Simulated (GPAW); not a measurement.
# Ca2H3Br (P-3m1) in GPAW: convergence with plane-wave cutoff (eV)

Aim: find how far plane-wave cutoff (eV) must go before the results for Ca2H3Br settle, at LDA. This setting moves, with any that are tied to it; all else stays.

All numbers are computed with GPAW 26.7.0; they aren't measurements. Logs are shortened: lines on timing, memory, paths and dates and some standing lists are left out, and cuts for length are marked. The log counts tension as positive stress, the text compression.

## (1) Starting point

It takes space group P-3m1 (No. 164, trigonal). The conventional cell has a = 3.903 Å, b = 3.903 Å, c = 6.854 Å, α = 90.00°, β = 90.00°, γ = 120.00°. Around Br (site symmetry -3m) lie 6 Ca at 3.12 Å and 8 H at 3.29 to 3.43 Å. Ca (site symmetry 3m) is surrounded by 7 H at 2.27 to 2.59 Å. H (site symmetry -3m) is surrounded by 6 H at 2.48 Å and 6 Ca at 2.59 Å. H (site symmetry 3m) is surrounded by 4 Ca at 2.27 to 2.30 Å and 3 H at 2.48 Å.

The cell comes from a database or a generator and needn't be the stable form of this composition.

## (2) With plane-wave cutoff (eV) 200

File run.py:

```python
from ase.dft.bandgap import bandgap
from ase.io import read, write
from ase.units import GPa
from gpaw import GPAW, PW

atoms = read('POSCAR')

calc = GPAW(mode=PW(200),
            xc='LDA',
            kpts={'size': (5, 5, 3), 'gamma': True},
            occupations={'name': 'fermi-dirac', 'width': 0.05},
            nbands=29,
            convergence={'density': 1e-05, 'energy': 1e-05},
            maxiter=100,
            txt='gpaw.txt')
atoms.calc = calc
energy = atoms.get_potential_energy()
forces = atoms.get_forces()
stress = atoms.get_stress()
calc.write('gs.gpw')
write('result.traj', atoms)
print(f'Energy: {energy:.6f} eV')
print('Forces (eV/A):')
print(forces.round(4))
print('Stress (GPa):', (stress / GPa).round(3))
print('Fermi level:', round(calc.get_fermi_level(), 4), 'eV')
print(f'Gap: {bandgap(calc)[0]:.4f} eV, direct: {bandgap(calc, direct=True)[0]:.4f} eV')
```

File POSCAR:

```
Ca2H3Br
1.0
    3.9029399857      0.0000000000      0.0000000000
   -1.9514699929      3.3800451771      0.0000000000
    0.0000000000      0.0000000000      6.8535335900
Br Ca H
1 2 3
Direct
    0.0000000000      0.0000000000      0.5000000000
    0.3333333333      0.6666666667      0.8142439200
    0.6666666667      0.3333333333      0.1857560800
    0.0000000000      0.0000000000      0.0000000000
    0.3333333333      0.6666666667      0.1495241700
    0.6666666667      0.3333333333      0.8504758300
```

Potentials or basis: the program's PAW data sets (release 1.2.1) made for this functional, pw.

The run is started by

```bash
OMP_NUM_THREADS=1 python run.py
```

gpaw.txt:

```text
__  _  _
 | _ |_)|_||  |
 |__||  | ||/\| - 26.7.0

Input parameters:
  mode=PW(ecut=200.0),
  convergence={'density': 1e-05, 'energy': 1e-05},
  kpts=MonkhorstPack(size=(5, 5, 3), gamma=True),
  maxiter=100,
  nbands=29,
  occupations=Occupations(name='fermi-dirac', width=0.05),
  xc=XC(name='LDA')

Diagonalizing LCAO Hamiltonian
Converting LCAO to pw mode

         Ca  H

       Br

         H   Ca

       H

Atoms  # Å, Bohr magnetons
|   | symbol |         x |        y |        z |    initial magnetic moments |
|---|--------|-----------|----------|----------|-----------------------------|
| 0 |     Br |  0.000000 | 0.000000 | 3.426767 | ( 0.0000,  0.0000,  0.0000) |
| 1 |     Ca | -0.000000 | 2.253363 | 5.580448 | ( 0.0000,  0.0000,  0.0000) |
| 2 |     Ca |  1.951470 | 1.126682 | 1.273086 | ( 0.0000,  0.0000,  0.0000) |
| 3 |      H |  0.000000 | 0.000000 | 0.000000 | ( 0.0000,  0.0000,  0.0000) |
| 4 |      H | -0.000000 | 2.253363 | 1.024769 | ( 0.0000,  0.0000,  0.0000) |
| 5 |      H |  1.951470 | 1.126682 | 5.828765 | ( 0.0000,  0.0000,  0.0000) |

Unit cell  # Å
| periodic |         x |        y |        z |  lengths |     angles |
|----------|-----------|----------|----------|----------|------------|
|      yes |  3.902940 | 0.000000 | 0.000000 | 3.902940 |  90.000000 |
|      yes | -1.951470 | 3.380045 | 0.000000 | 3.902940 |  90.000000 |
|      yes |  0.000000 | 0.000000 | 6.853534 | 6.853534 | 120.000000 |

Number of symmetries: 12
Symmetry operations  # r_c * U_cc + t_c -> r_c
|    | kind |            matrix            |
|----|------|------------------------------|
|  0 |  σ   |  1, 1, 0,  0,-1, 0,  0, 0, 1 |
|  1 |  S6  |  1, 1, 0, -1, 0, 0,  0, 0,-1 |
|  2 |  E   |  1, 0, 0,  0, 1, 0,  0, 0, 1 |
|  3 |  C2  |  1, 0, 0, -1,-1, 0,  0, 0,-1 |
|  4 |  C2  |  0, 1, 0,  1, 0, 0,  0, 0,-1 |
|  5 |  C3  |  0, 1, 0, -1,-1, 0,  0, 0, 1 |
|  6 |  S6  |  0,-1, 0,  1, 1, 0,  0, 0,-1 |
|  7 |  σ   |  0,-1, 0, -1, 0, 0,  0, 0, 1 |
|  8 |  σ   | -1, 0, 0,  1, 1, 0,  0, 0, 1 |
|  9 |  i   | -1, 0, 0,  0,-1, 0,  0, 0,-1 |
| 10 |  C3  | -1,-1, 0,  1, 0, 0,  0, 0, 1 |
| 11 |  C2  | -1,-1, 0,  0, 1, 0,  0, 0,-1 |

BZ-sampling:
  Number of BZ points: 75
  Number of IBZ points: 12

  Monkhorst-Pack size: [5, 5, 3]
  Monkhorst-Pack shift: [0, 0, 0]

K-points  # in reciprocal-cell coordinates
|     |                                coordinates |     weight |
|-----|--------------------------------------------|------------|
|   0 | (  0.00000000,   0.00000000,   0.00000000) | 0.01333333 |
|   1 | (  0.00000000,   0.00000000,   0.33333333) | 0.02666667 |
|   2 | (  0.20000000,   0.00000000,  -0.33333333) | 0.08000000 |
|   3 | (  0.20000000,   0.00000000,   0.00000000) | 0.08000000 |
|   4 | (  0.20000000,   0.00000000,   0.33333333) | 0.08000000 |
|   5 | (  0.40000000,  -0.20000000,   0.00000000) | 0.08000000 |
|   6 | (  0.40000000,  -0.20000000,   0.33333333) | 0.16000000 |
|   7 | (  0.40000000,   0.00000000,  -0.33333333) | 0.08000000 |
|   8 | (  0.40000000,   0.00000000,   0.00000000) | 0.08000000 |
|   9 | (  0.40000000,   0.00000000,   0.33333333) | 0.08000000 |
| ... |                                            |            |
|  11 | (  0.40000000,   0.40000000,   0.33333333) | 0.16000000 |

Plane wave coefficients: 597
Cutoff: 200.0 eV

Spin-components: 1 (collinear spins)
Bands:           29
Projectors:      24
Spin-degeneracy: 2
Datatype:        complex128

Parallelization:
  kpt:    1
  domain: 1
  band:   1

Density:
  Valence electrons: 30.0
  Components: 1
  Grid points: [14 14 24]
  Charge: 0.0  # |e|

Potential:
  Grid points: [14 14 24]

species:
  Br:
    name:    Bromine
    Z:       35.0
    valence: 7
    core:    28
    charge:  0.0  # [|e|]
    compensation charges:
      type: gauss
      rc: 0.35  # [Å]
      lmax: 2
    cutoffs:
      filter: 1.98  # [Å]
      core: 2.38  # [Å]
    projectors
    | kind |    occ | energy [eV] | rcut [Å] |
    |------|--------|-------------|----------|
    |   4s |  2.000 |     -20.306 |    1.111 |
    |   4p |  5.000 |      -8.003 |    1.111 |
    |    s |        |       6.906 |    1.111 |
    |    p |        |      19.208 |    1.111 |
    |    d |        |       0.000 |    1.111 |

    Using partial waves for Br as LCAO basis

  Ca:
    name:    Calcium
    Z:       20.0
    valence: 10
    core:    10
    charge:  0.0  # [|e|]
    compensation charges:
      type: gauss
      rc: 0.37  # [Å]
      lmax: 2
    cutoffs:
      filter: 2.10  # [Å]
      core: 1.17  # [Å]
    projectors
    | kind |    occ | energy [eV] | rcut [Å] |
    |------|--------|-------------|----------|
    |   3s |  2.000 |     -46.826 |    1.175 |
    |   4s |  2.000 |      -3.864 |    1.175 |
    |   3p |  6.000 |     -27.986 |    1.154 |
    |    p |        |      -0.774 |    1.154 |
    |    d |        |       0.000 |    0.937 |

    Using partial waves for Ca as LCAO basis

  H:
    name:    Hydrogen
    Z:       1.0
    valence: 1
    core:    0
    charge:  0.0  # [|e|]
    compensation charges:
      type: gauss
      rc: 0.15  # [Å]
      lmax: 2
    cutoffs:
      filter: 0.85  # [Å]
      core: 0.53  # [Å]
    projectors
    | kind |    occ | energy [eV] | rcut [Å] |
    |------|--------|-------------|----------|
    |   1s |  1.000 |      -6.353 |    0.476 |
    |    s |        |      20.858 |    0.476 |
    |    p |        |       0.000 |    0.476 |

    Using partial waves for H as LCAO basis

Reference energy: -107781.756972  # eV

eigensolver:
  PPCG
  Converge bands: occupied
  niter=2

density mixing:
  MSR1-Mixer
  Pratt-step length: 0.05
  Maximum mixing coefficient: 0.75
  Old densities: 10
  SVD Regularization: 0.005
  Good broyden scale: 1.0
  Trust region scale: 1.0
  Backstep threshold: 4.0
  History deletion threshold: 6.0
  Fourier metric: weight=20.0, sigma=0.015

occupation numbers:
  Fermi-Dirac:
    width: 0.0500  # eV

poisson solver:
  ecut: 1600.0  # eV

xc functional:
  name: None

convergence criteria:
- Maximum integral of absolute [dens]ity change: 1e-05 electrons / valence electron
- Maximum [total energy] change in last 3 cyles: 1e-05 eV / valence electron
- Maximum integral of absolute [eigenst]ate change: 4e-08 eV^2 / valence electron
maximum number of iterations: 100

SCF iterations
|iter     | |      energy | eigst |  dens |
|---------|-|-------------|-------|-------|
|iter:   1| |  -22.849549 | +0.02 |       |
|iter:   2| |  -22.654857 | -1.90 | -1.13 |
|iter:   3| |  -21.495008 | -1.73 | -1.17 |
|iter:   4| |  -21.469433 | -3.08 | -1.70 |
|iter:   5| |  -21.468680 | -4.30 | -2.12 |
|iter:   6| |  -21.468849 | -5.32 | -2.46 |
|iter:   7| |  -21.468846c| -6.37 | -3.25 |
|iter:   8| |  -21.468846c| -7.80c| -4.04 |
|iter:   9| |  -21.468845c| -7.80c| -4.53 |
|iter:  10| |  -21.468845c| -8.91c| -5.25c|

Converged in 10 steps
Energy contributions relative to reference atoms: (reference = -107781.756972)

Energy contributions:
  Kinetic:          23.167712
  Coulomb:         -20.776342
  Zero:              1.031621
  External:          0.000000
  Xc:              -24.891836
  Entropy:          -0.000000
  Spinorbit:         0.000000
  ----------------------------
  Free energy:     -21.468846
  Extrapolated:    -21.468845

dipole moment: (-8.703956, -15.075694, -3.384952)  # |e|*Ang

Fermi level: 6.041
Eigenvalues  # (at kpt = [0.000, 0.000, 0.000])
| band index |      eig [eV] | occ [0-2] |
|------------|---------------|-----------|
|          0 |       -35.812 |     2.000 |
|        ... |               |           |
|          7 |       -16.890 |     2.000 |
|          8 |       -11.661 |     2.000 |
|          9 |        -1.299 |     2.000 |
|         10 |        -0.950 |     2.000 |
|         11 |         1.384 |     2.000 |
|         12 |         1.384 |     2.000 |
[... 8 lines left out ...]
|         21 |         8.833 |     0.000 |
|         22 |         8.833 |     0.000 |
|        ... |               |           |
|         28 |        13.297 |     0.000 |

Gap: 1.562 eV
Transition (v -> c):
  (s=0, k=1, n=14, [0.00, 0.00, 0.33]) -> (s=0, k=6, n=15, [0.40, -0.20, 0.33])
Direct/indirect transitions are different
Direct gap: 1.784 eV
Transition at: (s=0, k=1, n=14, [0.00, 0.00, 0.33])

Forces  # eV/Ang
|        x |        y |        z |
|----------|----------|----------|
| -0.00000 | -0.00000 |  0.00000 |  # Br   0
| -0.00000 | -0.00000 | -0.09691 |  # Ca   1
|  0.00000 |  0.00000 |  0.09691 |  # Ca   2
| -0.00000 |  0.00000 |  0.00000 |  # H    3
| -0.00000 | -0.00000 |  0.01589 |  # H    4
|  0.00000 |  0.00000 | -0.01589 |  # H    5

Stress tensor  # eV/Ang^3
|        x |        y |        z |
|----------|----------|----------|
| 0.031567 | 0.000000 | 0.000000 |
| 0.000000 | 0.031567 | 0.000000 |
| 0.000000 | 0.000000 | 0.033316 |

# Writing to gs.gpw (mode='')
```

Run time: 4.6 s. Hardware: 1 thread of Arm Neoverse V2, shared host; peak memory 0.13 GiB.

What came out:

```
Free energy            : -21.4688 eV
Pressure               : -5.2 GPa
Largest force          : 0.097 eV/Å
Band gap on the k mesh : 1.56 eV, indirect (least direct gap 1.78 eV)
```

## (3) With plane-wave cutoff (eV) 250

Changes to run.py since step 2:

```diff
@@ -7,3 +7,3 @@
 
-calc = GPAW(mode=PW(200),
+calc = GPAW(mode=PW(250),
             xc='LDA',
```

POSCAR is that of step 2.

Potentials or basis: the program's PAW data sets (release 1.2.1) made for this functional, pw.

The run is started by

```bash
OMP_NUM_THREADS=1 python run.py
```

Run time: 5.3 s. Hardware: 1 thread of Arm Neoverse V2, shared host; peak memory 0.14 GiB.

Results:

```yaml
Free_energy: -22.1084 eV
Pressure: -7.4 GPa
Largest_force: 0.051 eV/Å
Band_gap_on_the_k_mesh: 1.49 eV, indirect (least direct gap 1.77 eV)
```

## (4) With plane-wave cutoff (eV) 300

Changes to run.py since step 3:

```diff
@@ -7,3 +7,3 @@
 
-calc = GPAW(mode=PW(250),
+calc = GPAW(mode=PW(300),
             xc='LDA',
```

POSCAR is that of step 3.

The run is started by

```bash
OMP_NUM_THREADS=1 python run.py
```

Wall time 6.3 s (1 thread of Arm Neoverse V2, shared host); peak memory 0.14 GiB.

Results:

```
Free energy            : -22.7019 eV
Pressure               : -6.9 GPa
Largest force          : 0.053 eV/Å
Band gap on the k mesh : 1.49 eV, indirect (least direct gap 1.77 eV)
```

## (5) With plane-wave cutoff (eV) 350

Changes to run.py since step 4:

```diff
@@ -7,3 +7,3 @@
 
-calc = GPAW(mode=PW(300),
+calc = GPAW(mode=PW(350),
             xc='LDA',
```

POSCAR is that of step 4.

The run is started by

```bash
OMP_NUM_THREADS=1 python run.py
```

Wall time 9 s (1 thread of Arm Neoverse V2, shared host); peak memory 0.15 GiB.

Results:

- Free energy: -23.0569 eV
- Pressure: -5.5 GPa
- Largest force: 0.046 eV/Å
- Band gap on the k mesh: 1.50 eV, indirect (least direct gap 1.78 eV)

## (6) With plane-wave cutoff (eV) 400

Changes to run.py since step 5:

```diff
@@ -7,3 +7,3 @@
 
-calc = GPAW(mode=PW(350),
+calc = GPAW(mode=PW(400),
             xc='LDA',
```

POSCAR is that of step 5.

Potentials or basis: the program's PAW data sets (release 1.2.1) made for this functional, pw.

The run is started by

```bash
OMP_NUM_THREADS=1 python run.py
```

Wall time 8.5 s (1 thread of Arm Neoverse V2, shared host); peak memory 0.15 GiB.

What came out:

```yaml
Free_energy: -23.2177 eV
Pressure: -4.5 GPa
Largest_force: 0.048 eV/Å
Band_gap_on_the_k_mesh: 1.50 eV, indirect (least direct gap 1.79 eV)
```

## (7) With plane-wave cutoff (eV) 500

Changes to run.py since step 6:

```diff
@@ -7,3 +7,3 @@
 
-calc = GPAW(mode=PW(400),
+calc = GPAW(mode=PW(500),
             xc='LDA',
```

POSCAR is that of step 6.

The run is started by

```bash
OMP_NUM_THREADS=1 python run.py
```

Wall time 14 s (1 thread of Arm Neoverse V2, shared host); peak memory 0.17 GiB.

The run converged. Its results:

```
Free energy            : -23.3142 eV
Pressure               : -3.8 GPa
Largest force          : 0.050 eV/Å
Band gap on the k mesh : 1.51 eV, indirect (least direct gap 1.79 eV)
```

## (8) With plane-wave cutoff (eV) 600

Changes to run.py since step 7:

```diff
@@ -7,3 +7,3 @@
 
-calc = GPAW(mode=PW(500),
+calc = GPAW(mode=PW(600),
             xc='LDA',
```

POSCAR is that of step 7.

The run is started by

```bash
OMP_NUM_THREADS=1 python run.py
```

Run time: 17 s. Hardware: 1 thread of Arm Neoverse V2, shared host; peak memory 0.18 GiB.

It converged, with:

* Free energy: -23.3389 eV
* Pressure: -3.7 GPa
* Largest force: 0.050 eV/Å
* Band gap on the k mesh: 1.51 eV, indirect (least direct gap 1.79 eV)

## (9) With plane-wave cutoff (eV) 800

Changes to run.py since step 8:

```diff
@@ -7,3 +7,3 @@
 
-calc = GPAW(mode=PW(600),
+calc = GPAW(mode=PW(800),
             xc='LDA',
```

POSCAR is that of step 8.

Potentials or basis: the program's PAW data sets (release 1.2.1) made for this functional, pw.

The run is started by

```bash
OMP_NUM_THREADS=1 python run.py
```

It took 26 s on 1 thread of Arm Neoverse V2, shared host; peak memory 0.21 GiB.

It converged, with:

| Quantity | Value |
| --- | --- |
| Free energy | -23.3508 eV |
| Pressure | -3.6 GPa |
| Largest force | 0.050 eV/Å |
| Band gap on the k mesh | 1.51 eV, indirect (least direct gap 1.79 eV) |

## (10) With plane-wave cutoff (eV) 1000

Changes to run.py since step 9:

```diff
@@ -7,3 +7,3 @@
 
-calc = GPAW(mode=PW(800),
+calc = GPAW(mode=PW(1000),
             xc='LDA',
```

POSCAR is that of step 9.

The run is started by

```bash
OMP_NUM_THREADS=1 python run.py
```

Run time: 35 s. Hardware: 1 thread of Arm Neoverse V2, shared host; peak memory 0.25 GiB.

The run converged. Its results:

- Free energy: -23.3521 eV
- Pressure: -3.6 GPa
- Largest force: 0.050 eV/Å
- Band gap on the k mesh: 1.51 eV, indirect (least direct gap 1.79 eV)

## (11) Result

```
plane-wave cutoff (eV)  energy less the tightest run, at zero smearing (meV/atom)  pressure (GPa)  largest force (eV/Å)  gap on the mesh (eV)  SCF cycles  CPU time (s)  peak memory (GiB)
                   200                                                     313.88           -5.15                 0.097                 1.562          10           4.6               0.13
                   250                                                     207.29           -7.39                 0.051                 1.485          10           5.3               0.14
                   300                                                     108.37           -6.86                 0.053                 1.488          10           6.3               0.14
                   350                                                      49.21           -5.46                 0.046                 1.496          10             9               0.15
                   400                                                      22.42           -4.48                 0.048                 1.502          10           8.5               0.15
                   500                                                       6.32           -3.81                 0.050                 1.507          10            14               0.17
                   600                                                       2.21           -3.67                 0.050                 1.509          10            17               0.18
                   800                                                       0.22           -3.59                 0.050                 1.510          10            26               0.21
                  1000                                                       0.00           -3.57                 0.050                 1.510          10            35               0.25
```

Against the tightest run, the energy stays within 1 meV/atom from 800 on; the pressure stays within 0.1 GPa from 600 on; the largest force stays within 0.005 eV/Å from 250 on; the gap on the mesh stays within 0.01 eV from 400 on. The tightest run that finished is the yardstick and may itself not be fully converged.

Caveats: an odd mesh through Γ misses points on the zone boundary, where band edges often lie.
